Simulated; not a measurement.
# WSe2: random displacements, part 2 of 2

Aim: for WSe2, compute energies and forces of randomly disturbed cells.

DFT PBE, scalar-relativistic, plane waves, PAW. Earlier steps stand in the parts before.

**9. Point rms move = 0.522 Å**

Input file input.yaml:

```yaml
crystal:
  lattice:
    - [3.3391337346, -0.0179091941, -0.0310437466]
    - [-1.6850766843, 2.8910783232, 0.0180535158]
    - [-0.2900092527, 0.0273092311, 31.078212425]
  atoms:
    - { symbol: W, position: [0.7129724959, 0.1920689399, -0.0055571679] }
    - { symbol: W, position: [0.2829270291, 0.7168338196, 0.7746731344] }
    - { symbol: W, position: [0.3811142494, 0.6386923336, 0.2434449443] }
    - { symbol: Se, position: [0.542307343, 0.7715087003, 0.0465046616] }
    - { symbol: Se, position: [0.5295971945, 0.3498783748, 0.8181520816] }
    - { symbol: Se, position: [0.6561255458, 0.2948570167, 0.3082711818] }
    - { symbol: Se, position: [0.3431315482, 0.76613329, 0.9400554934] }
    - { symbol: Se, position: [0.5004473461, 0.1992781554, 0.700987326] }
    - { symbol: Se, position: [0.7180439145, 0.404082703, 0.1734683446] }
basis:
  ecutwfc: 420
kpoints:
  mp_grid: { grid: [12, 12, 1] }
hamiltonian:
  xc: pbe
scf:
  occupations: { method: gaussian, width: 0.05 }
output:
  forces: true
  stress: true
  eigenvalues: true
```

Started as:

```
dft run input.yaml --threads 2 --pin off --max-ram 5120MiB --backend cpu --events-out ev --progress --plain --runs-dir out
```

What it wrote, shortened:

```text
Warning: RAYON_NUM_THREADS=2 ignored (pool sized by the plan → 2); use --threads N
[...]
Pseudopotentials: kind: paw
Pseudopotential: W, paw, valence charge 14, recommended cutoff 420 eV (normal), W.paw
Pseudopotential: Se, paw, valence charge 16, recommended cutoff 420 eV (normal), Se.paw
Functional definition: PBE
[...]
Crystal: 9 atoms, lattice volume = 299.056 Å³
Basis set: ecut = 420 eV, 5925 PW (Γ), exchange–correlation on 48×48×432 points (8 copies of the dense FFT grid, shifted against one another)
Bands: 83, of which v1, the nominal top of the filled ones, is band 69 counted from 1 (68 counted from 0)
Symmetry: 1 space group operations
Space group: P1 (ITA 1), of the structure as read, at distance tolerance 6.7e-5 Å
k-points: 74 of 144 (time reversal used)
[...]
SCF converged after 9 iterations
Free energy (F): -63964.133609 eV
[...]
E sigma→0 (E₀):  -63964.131758 eV
Entropy (-TS):   -0.003701 eV (-0.411 meV/atom)
Fermi energy:    6.381899 eV
[...]
--- Forces (eV/Å), atoms counted from 1 ---
  atom   1  W     -0.18361930    11.45648351    -4.31774115
  atom   2  W     -3.67014871    -1.01121786    -8.04614117
  atom   3  W     -0.77656016     0.44248478    -0.34576153
  atom   4  Se     0.59036526    -7.84678603     9.22473604
  atom   5  Se     3.44986405     0.49253447     5.44342464
  atom   6  Se     0.50898119    -0.00156896    -3.43191224
  atom   7  Se    -0.41158817    -3.60818203    -4.89699512
  atom   8  Se     0.22160106     0.51838207     2.59936082
[...]
--- Stress (GPa, compression-positive) ---
       -0.581559      -1.278408       3.357369
       -1.278409       7.512561      -3.285949
        3.357370      -3.285949       5.034156
  P = ⅓ Tr σ = 3.9884 GPa (39.884 kbar)
--- Band table (eV; the first three rows and the last of 74) ---
[...]
```

It took 86 s on 2 threads of Intel Xeon at 2.70GHz, shared host; peak memory 1.5 GiB.

**10. Variant: mp_grid.grid [6, 6, 1]**

Changes to input.yaml since step 9:

```diff
@@ -18,3 +18,3 @@
 kpoints:
-  mp_grid: { grid: [12, 12, 1] }
+  mp_grid: { grid: [6, 6, 1] }
 hamiltonian:
@@ -25,3 +25,3 @@
   forces: true
+  eigenvalues: true
   stress: true
-  eigenvalues: true
```

Started as:

```
dft run input.yaml --threads 2 --pin off --max-ram 5120MiB --backend cpu --events-out ev --progress --plain --runs-dir out
```

What it wrote, shortened:

```text
Warning: RAYON_NUM_THREADS=2 ignored (pool sized by the plan → 2); use --threads N
[...]
[... 4 set-up lines as earlier in the session ...]
[...]
Crystal: 9 atoms, lattice volume = 299.056 Å³
Basis set: ecut = 420 eV, 5925 PW (Γ), exchange–correlation on 48×48×432 points (8 copies of the dense FFT grid, shifted against one another)
Bands: 83, of which v1, the nominal top of the filled ones, is band 69 counted from 1 (68 counted from 0)
[... 2 set-up lines as earlier in the session ...]
k-points: 20 of 36 (time reversal used)
[...]
SCF converged after 11 iterations
Free energy (F): -63964.118034 eV
[...]
E sigma→0 (E₀):  -63964.114592 eV
Entropy (-TS):   -0.006884 eV (-0.765 meV/atom)
Fermi energy:    6.358044 eV
[...]
--- Forces (eV/Å), atoms counted from 1 ---
  atom   1  W     -0.20115923    11.45219228    -4.26525310
  atom   2  W     -3.67632832    -1.03907123    -8.01757351
  atom   3  W     -0.73889546     0.41862948    -0.33787151
  atom   4  Se     0.56096151    -7.83377409     9.20236065
  atom   5  Se     3.47033651     0.52150360     5.43092248
  atom   6  Se     0.48928786     0.01746014    -3.40106538
  atom   7  Se    -0.36330328    -3.61688231    -4.92886050
  atom   8  Se     0.20628215     0.51725529     2.58416048
[...]
--- Stress (GPa, compression-positive) ---
       -0.535746      -1.330179       3.323827
       -1.330179       7.396968      -3.229139
        3.323827      -3.229139       5.131630
  P = ⅓ Tr σ = 3.9976 GPa (39.976 kbar)
--- Band table (eV; the first three rows and the last of 20) ---
[...]
```

Wall time 23 s (2 threads of Intel Xeon at 2.70GHz, shared host); peak memory 0.79 GiB.

```csv
run,ending,energy change,pressure (GPa),gap (eV),force (eV/Å),cycles,time
step 9,converged,0,4.0,0.00,12.24,9,86 s
variant,converged,+1.7 meV/atom,4.0,0.00,12.22,11,23 s
```

Changing the k-point mesh moves the energy by +1.7 meV/atom, and the largest force goes from 12.24 to 12.22 eV/Å. The energy is not variational in the mesh, so the sign tells nothing. Cost: 11 SCF cycles against 9, 23 s against 86 s.

**11. All points together**

Collected from the runs (energy zero: the undisturbed cell):

```csv
rms move (Å),ΔE (meV/atom),largest force (eV/Å),shortest distance (Å),pressure (GPa),gap on the mesh (eV)
0.000,0.0,0.00,2.55,0.0,1.53
0.085,78.0,3.08,2.37,0.5,1.20
0.089,831.8,10.62,2.10,22.2,0.67
0.268,494.3,5.02,2.38,-4.3,0.06
0.522,1095.1,12.24,2.02,4.0,0.00
```

Where the gap reads zero, the mesh chosen for the insulator is on the coarse side.

**12. What came out**

The summary covers parts 1 to 2.

```
                                                                        quantity                                                           value
                                                                  costliest cell                       1095.1 meV/atom at an rms move of 0.522 Å
step 3, run with occupations.method tetrahedron, width left out (against step 2)                                                    0.0 meV/atom
                         step 8, run with dr2_threshold 1.0e-09 (against step 7)                                                    0.0 meV/atom
                       step 10, run with mp_grid.grid [6, 6, 1] (against step 9)  +1.7 meV/atom; the largest force goes from 12.24 to 12.22 eV/Å
```

**Reading.** The cost runs from 78.0 to 1095.1 meV/atom. Energy over the square of the rms move lies between 4.0 and 104.1 eV/Å² per atom; a harmonic solid under isotropic random moves would keep it roughly constant, while strain and close contacts change it. The gap on the mesh, 1.53 eV at the start, reads zero at rms move = 0.522. These runs have no spin-orbit coupling; with W it would split and shift bands. The cell holds empty space of several Å, a single layer or slab in vacuum, so volume, pressure and the long edge depend on that space.
